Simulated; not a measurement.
# Cu3O2 (I4/mmm): further runs

One crystal, Cu3O2, is run at these levels: PBE; tasks: relaxation of cell and atoms.

All numbers are computed with an electronic-structure code; they aren't measurements. Logs are shortened: lines on timing, memory, paths and dates and some standing lists are left out, and cuts for length are marked.

## (1) The structure

Symmetry: I4/mmm, No. 139, tetragonal system. Conventional cell: a = 4.046 Å, b = 4.046 Å, c = 7.347 Å, α = 90.00°, β = 90.00°, γ = 90.00°. Cu (site symmetry 4/mmm) has 4 O at 2.02 Å as nearest neighbours. Cu (site symmetry -4m2) is surrounded by 2 O at 1.84 Å. Around O (site symmetry mmm) lie 4 Cu at 1.84 to 2.02 Å.

The cell comes from a database or a generator and needn't be the stable form of this composition.

## (2) Relaxation of cell and atoms, PBE, target pressure 20 GPa, at which the enthalpy is minimised

input.yaml

```yaml
crystal:
  lattice:
    - [-2.022982, 2.022982, 3.673617]
    - [2.022982, -2.022982, 3.673617]
    - [2.022982, 2.022982, -3.673617]
  atoms:
    - { symbol: Cu, position: [0.0, 0.0, 0.0] }
    - { symbol: Cu, position: [0.75, 0.25, 0.5] }
    - { symbol: Cu, position: [0.25, 0.75, 0.5] }
    - { symbol: O, position: [0.5, 0.0, 0.5] }
    - { symbol: O, position: [0.0, 0.5, 0.5] }
hamiltonian:
  xc: pbe
  pseudopotentials: { kind: paw }
kpoints:
  mp_grid: { grid: [9, 9, 9] }
scf:
  occupations: { method: fermi_dirac, width: 0.05 }
output:
  forces: true
  stress: true
  eigenvalues: true
relax:
  f_tol: 0.01
  max_steps: 40
  cell: { stress_tol: 0.05, p_target: 20.0 }
```

Potentials or basis: built-in PAW.

Launch:

```bash
$ dft run input.yaml --threads 2 --pin off --max-ram 5632MiB --backend cpu --events-out ev --progress --plain --runs-dir out
```

The program printed:

```text
Warning: RAYON_NUM_THREADS=2 ignored (pool sized by the plan → 2); use --threads N
Engine: dft, aarch64-unknown-linux-gnu
Pseudopotentials: kind: paw
Pseudopotential: Cu, paw, valence charge 19, recommended cutoff 420 eV (normal), Cu.paw
Pseudopotential: O, paw, valence charge 6, recommended cutoff 420 eV (normal), O.paw
Functional definition: PBE
  parameter kappa = 0.804
  parameter beta = 0.06672455060314922
  exchange = pbe_x(kappa = kappa, mu = beta*pi^2/3)
  correlation = pbe_c(beta = beta)
Crystal: 5 atoms, lattice volume = 60.136 Å³
Basis set: ecut = 420 eV, 1209 PW (Γ), exchange–correlation on 64×64×64 points (8 copies of the dense FFT grid, shifted against one another)
Bands: 42, of which v1, the nominal top of the filled ones, is band 35 counted from 1 (34 counted from 0)
Symmetry: 16 space group operations
Space group: I4/mmm (ITA 139), of the structure as read, at distance tolerance 3.9e-5 Å
k-points: 75 of 729
Non-local potential: Cu, projectors of the file, l = 0: 3, l = 1: 2, l = 2: 3, l = 3: 1
Non-local potential: O, projectors of the file, l = 0: 2, l = 1: 2, l = 2: 1
PAW form: soft (Blöchl's): semilocal exchange-correlation on the pseudo side does not see the compensation charge
PAW one-centre angular grid: Cu, 590 points (default); XC on 64 Gauss nodes
PAW one-centre angular grid: O, 110 points (default); XC on 64 Gauss nodes
Initial density: superposition of atomic densities (neutral atoms: chi_scale 0, normalization atom), corrected by the library's trained network
Initial wavefunctions: pseudopotential atomic-orbital guess
Functional: x = pbe(κ = 0.804, μ = 0.2195149727645171), c = pbe(β = 0.06672455060314922)
SCF iter   1: F=—  HF=-21006.988411 eV  |F-HF|=—  |Δ(HF+E_count)|=         —  Δρ=6.82e-3  dr2=1.97e-2  ethr=1.77e-3  ⟨swp⟩=6.0  Hψ=11895  notcnv=0  defer=7
preconditioner: auto → LDOS  [metal: Δε(μ)=0.016 eV  Ē_g=10.892 eV  σ=0.050 eV  W_gap=0.08  n_scr=22 (ndim 8)  ℏωp=32.1 eV  f_vac=0.087  D(μ)=1.97/eV (n_scr^D=14)  β→1.0]
SCF iter   2: F=—  HF=-21006.985187 eV  |F-HF|=—  |Δ(HF+E_count)|=   3.22e-3  Δρ=1.52e-3  dr2=7.03e-4  ethr=2.86e-5  ⟨swp⟩=2.0  Hψ=5783  notcnv=0  defer=136
SCF iter   3: F=—  HF=-21006.985552 eV  |F-HF|=—  |Δ(HF+E_count)|=   3.65e-4  Δρ=2.38e-3  dr2=2.01e-3  ethr=1.02e-6  ⟨swp⟩=2.0  Hψ=5520  notcnv=0  defer=136
SCF iter   4: F=—  HF=-21006.985174 eV  |F-HF|=—  |Δ(HF+E_count)|=   3.77e-4  Δρ=5.91e-4  dr2=1.48e-4  ethr=1.02e-6  ⟨swp⟩=2.0  Hψ=5510  notcnv=0  defer=136
SCF iter   5: F=—  HF=-21006.985130 eV  |F-HF|=—  |Δ(HF+E_count)|=   4.38e-5  Δρ=2.64e-4  dr2=2.44e-5  ethr=2.14e-7  ⟨swp⟩=2.0  Hψ=5357  notcnv=0  defer=136
SCF iter   6: F=—  HF=-21006.985124 eV  |F-HF|=—  |Δ(HF+E_count)|=   6.30e-6  Δρ=2.92e-5  dr2=2.65e-7  ethr=3.53e-8  ⟨swp⟩=2.0  Hψ=4586  notcnv=0  defer=136
[... 86 lines left out ...]
SCF converged after 7 iterations
Free energy (F): -21006.560263 eV
Harris-Foulkes:  -21006.560263 eV  (|F-HF|=3.64e-12)
Internal energy: -21006.546214 eV  (E = F + TS)
E sigma→0 (E₀):  -21006.553239 eV
Entropy (-TS):   -0.014049 eV (-2.810 meV/atom)
Fermi energy:    13.065930 eV
--- Per-component energies (eV) ---
  E_band       = -1255.122656
  E_kinetic    = 1249.676803
  E_local      = -14493.250072  (includes V_loc(G=0)·N_el)
  E_nonlocal   = 1271.788845
  E_hartree    = 6337.136433
  E_xc         = -414.821672
  E_vxc        = -533.329051  (∫ρ·V_xc dr)
  E_paw        = -5304.254242  (= ΣΔE_a)
  E_vpaw       = -1424.287624  (= ΣTr[D̂ρ^β])
  E_aug_tail   = 0.005465  (compensation charges beyond the density's cutoff)
  E_ewald      = -9652.827776
  E_smearing   = -0.014049  (= −TS)
  E_closure    = -0.000000  (closes the sum)
  Σ components = -21006.560263   (vs F -21006.560263, Δ=0.00e0)
--- Forces (eV/Å), atoms counted from 1 ---
  atom   1  Cu     0.00000000     0.00000000     0.00000000
  atom   2  Cu     0.00000000    -0.00000000     0.00000000
  atom   3  Cu     0.00000000     0.00000000     0.00000000
  atom   4  O      0.00000000     0.00000000     0.00000000
  atom   5  O      0.00000000     0.00000000     0.00000000
  max |Σ_I F_I| component: 3.47e-18 eV/Å
--- Stress (GPa, compression-positive) ---
       19.995653       0.000000       0.000000
        0.000000      19.995653       0.000000
       -0.000000      -0.000000      19.997852
  P = ⅓ Tr σ = 19.9964 GPa (199.964 kbar)
--- Band table (eV; the first three rows and the last of 75) ---
  k-point 0: bands = ["-100.0183", "-99.4817", "-99.4776", "-57.4155", "-57.4155", "-57.3623", "-57.0511", "-57.0487", "-56.7889", "-56.7889", "-56.7617", "-56.7617", "-7.1020", "-5.4754", "5.9225", "6.6362", "6.6362", "7.2299", "7.4736", "9.3100", "9.4417", "9.4417", "9.5348", "10.3230", "10.3498", "10.4002", "10.4002", "10.6544", "10.8833", "10.8833", "11.2046", "11.4566", "11.8932", "11.8932", "13.5262", "13.5607", "18.2812", "18.2812", "20.6533", "20.6891", "24.0451", "24.5756"]
  k-point 1: bands = ["-100.0183", "-99.4814", "-99.4779", "-57.4156", "-57.4155", "-57.3622", "-57.0511", "-57.0488", "-56.7891", "-56.7855", "-56.7652", "-56.7615", "-7.0101", "-5.5170", "5.8185", "6.3990", "6.6544", "7.2303", "7.5962", "9.0237", "9.4758", "9.5029", "9.6267", "9.8744", "9.8906", "10.3708", "10.8403", "10.8485", "10.8524", "10.9772", "11.3388", "11.5956", "11.9517", "12.0187", "13.3222", "13.7445", "17.1436", "18.7819", "21.0814", "21.7411", "24.5370", "24.8246"]
  k-point 2: bands = ["-100.0183", "-99.4808", "-99.4784", "-57.4161", "-57.4154", "-57.3618", "-57.0510", "-57.0490", "-56.7896", "-56.7768", "-56.7741", "-56.7609", "-6.7653", "-5.6196", "5.5656", "5.8289", "6.6184", "7.2393", "7.5563", "8.5487", "9.5040", "9.6501", "9.7076", "9.7986", "9.8672", "10.5041", "10.6977", "10.8120", "10.8832", "11.0924", "11.1102", "12.0286", "12.0952", "12.8424", "13.0389", "14.1826", "15.5158", "19.7704", "21.9644", "22.8433", "22.9851", "25.7261"]
  k-point 74: bands = ["-100.0182", "-99.4816", "-99.4777", "-57.4158", "-57.4157", "-57.3603", "-57.0534", "-57.0484", "-56.7878", "-56.7877", "-56.7627", "-56.7626", "-6.6334", "-5.8838", "4.4480", "6.9425", "7.2195", "8.4366", "8.4399", "8.8649", "9.0262", "9.0600", "9.1555", "9.3183", "9.7380", "10.1383", "10.5633", "10.6629", "10.9193", "10.9626", "11.1228", "11.3893", "11.6853", "12.5040", "12.5417", "17.2657", "17.6848", "18.7867", "19.6683", "21.1451", "24.5129", "26.4367"]
--- Relaxed structure (5 steps of the walk, 5 accepted, 2 SCFs on fresh bases) ---
  F+E_penalty+E_count = -21006.56026301 eV   max|allowed force component| = 4.510e-18 eV/Å   (the final SCF, on the basis selected at the relaxed cell)
  cell:  # Å, volume = 52.6851 Å³
    - [-1.9058197590588462, 1.9058197590588462, 3.626303603295499]
    - [1.9058197590588462, -1.9058197590588462, 3.626303603295499]
    - [1.9058197590588462, 1.9058197590588462, -3.626303603295499]
  atoms:
    - { symbol: Cu, position: [2.3800631251133672e-36, 2.7965741720082064e-35, 3.0345804845195433e-35] }
    - { symbol: Cu, position: [0.75, 0.25, 0.5] }
    - { symbol: Cu, position: [0.25, 0.75, 0.5] }
    - { symbol: O, position: [0.5, -4.922168523215698e-35, 0.5] }
    - { symbol: O, position: [-2.656336379474639e-35, 0.5, 0.5] }
```

Wall time 36 s (2 threads of Arm Neoverse V2, shared host); peak memory 0.45 GiB.

What came out:

- Free energy: -21006.5603 eV
- Relaxed volume: 10.54 Å³/atom
- Relaxed cell: a = 4.518 Å, b = 4.518 Å, c = 4.518 Å, α = 130.10°, β = 130.10°, γ = 73.24°
- Space group after relaxing (to 0.05 Å): I4/mmm (No. 139)
- Energy change on relaxing (the enthalpy is what falls): +85.0 meV/atom
- Ionic steps: 7
- Pressure after relaxing: 20.0 GPa
- Band gap on the k mesh: none (metal or under the smearing width)

The path:
| step | energy change (eV) | largest force (eV/Å) | volume (Å³) |
| --- | --- | --- | --- |
| 1 | 0.0000 | 0.0000 | 60.14 |
| 2 | 0.1576 | 0.0000 | 55.37 |
| 3 | 0.4954 | 0.0000 | 52.04 |
| 4 | 0.3985 | 0.0000 | 52.78 |
| 5 | 0.4125 | 0.0000 | 52.78 |
| 6 | 0.4245 | 0.0000 | 52.69 |
| 7 | 0.4249 | 0.0000 | 52.69 |

Final structure:
```cif
data_structure
_symmetry_space_group_name_H-M 'P 1'
_symmetry_Int_Tables_number 1
_cell_length_a 4.5182
_cell_length_b 4.5182
_cell_length_c 4.5182
_cell_angle_alpha 130.103
_cell_angle_beta 130.103
_cell_angle_gamma 73.243
_cell_volume 52.69
loop_
_atom_site_label
_atom_site_type_symbol
_atom_site_fract_x
_atom_site_fract_y
_atom_site_fract_z
_atom_site_occupancy
Cu1 Cu 0.00000 0.00000 0.00000 1
Cu2 Cu 0.75000 0.25000 0.50000 1
Cu3 Cu 0.25000 0.75000 0.50000 1
O1 O 0.50000 0.00000 0.50000 1
O2 O 0.00000 0.50000 0.50000 1
```

Levels at points of the mesh, in eV from the Fermi level:
```tsv
k point	band 31	band 32	band 33	band 34	band 35	band 36	band 37	band 38	band 39	band 40
(0.00, 0.00, 0.00)	-1.86	-1.61	-1.17	-1.17	0.46	0.49	5.22	5.22	7.59	7.62
```

Caveat: the plane-wave basis is chosen anew once the cell has moved, so the energies of steps on either side of that aren't comparable; the pressure holds a Pulay correction of +0.6 GPa for the finite cutoff; an odd number of electrons without spin polarisation forces a metal; a magnetic or distorted state may lie lower; the run has no spin polarisation; semilocal functionals often make such compounds metallic where correlation or magnetic order opens a gap, which also shifts bond lengths.

## (3) Relaxation of cell and atoms, PBE, target pressure 30 GPa, at which the enthalpy is minimised

input.yaml, as its differences from that of step 2:

```diff
@@ -22,2 +22,6 @@
   eigenvalues: true
+  write_density: true
+  write_potential: true
+  elf: true
+  volumetric_format: npy
 relax:
@@ -25,2 +29,2 @@
   max_steps: 40
-  cell: { stress_tol: 0.05, p_target: 20.0 }
+  cell: { stress_tol: 0.05, p_target: 30.0 }
```

Potentials or basis: built-in PAW.

Launch:

```bash
$ dft run input.yaml --threads 2 --pin off --max-ram 5632MiB --backend cpu --events-out ev --progress --plain --runs-dir out
```

It took 46 s on 2 threads of Arm Neoverse V2, shared host; peak memory 0.45 GiB.

It converged, with:

- Free energy: -21006.1949 eV
- Relaxed volume: 10.06 Å³/atom
- Relaxed cell: a = 4.468 Å, b = 4.468 Å, c = 4.468 Å, α = 130.56°, β = 130.56°, γ = 72.51°
- Space group after relaxing (to 0.05 Å): I4/mmm (No. 139)
- Energy change on relaxing (the enthalpy is what falls): +158.0 meV/atom
- Ionic steps: 8
- Pressure after relaxing: 30.0 GPa
- Band gap on the k mesh: none (metal or under the smearing width)

The path:
```tsv
step	energy change (eV)	largest force (eV/Å)	volume (Å³)
1	0.0000	0.0000	60.14
2	0.3246	0.0000	53.47
3	0.9892	0.0000	49.26
4	0.7522	0.0000	50.44
5	0.7565	0.0000	50.42
6	0.7728	0.0000	50.42
7	0.7899	0.0000	50.32
8	0.7902	0.0000	50.32
```

Final structure:
```xyz
5
Lattice="-1.8685 1.8685 3.6034 1.8685 -1.8685 3.6034 1.8685 1.8685 -3.6034" Properties=species:S:1:pos:R:3 pbc="T T T"
Cu    0.0000    0.0000    0.0000
Cu    0.0000    1.8685    1.8017
Cu    1.8685    0.0000    1.8017
O     0.0000    1.8685    0.0000
O     1.8685    0.0000    0.0000
```

Levels at points of the mesh, in eV from the Fermi level:
```
           k point  band 32  band 33  band 34  band 35  band 36  band 37  band 38  band 39
(0.00, 0.00, 0.00)    -1.68    -1.33    -1.33     0.47     0.51     5.24     5.24     7.71
```

Caveat: the volume moved by over 15 %; the plane-wave basis is chosen anew once the cell has moved, so the energies of steps on either side of that aren't comparable; the pressure holds a Pulay correction of +0.6 GPa for the finite cutoff; an odd number of electrons without spin polarisation forces a metal; a magnetic or distorted state may lie lower; the run has no spin polarisation; semilocal functionals often make such compounds metallic where correlation or magnetic order opens a gap, which also shifts bond lengths.
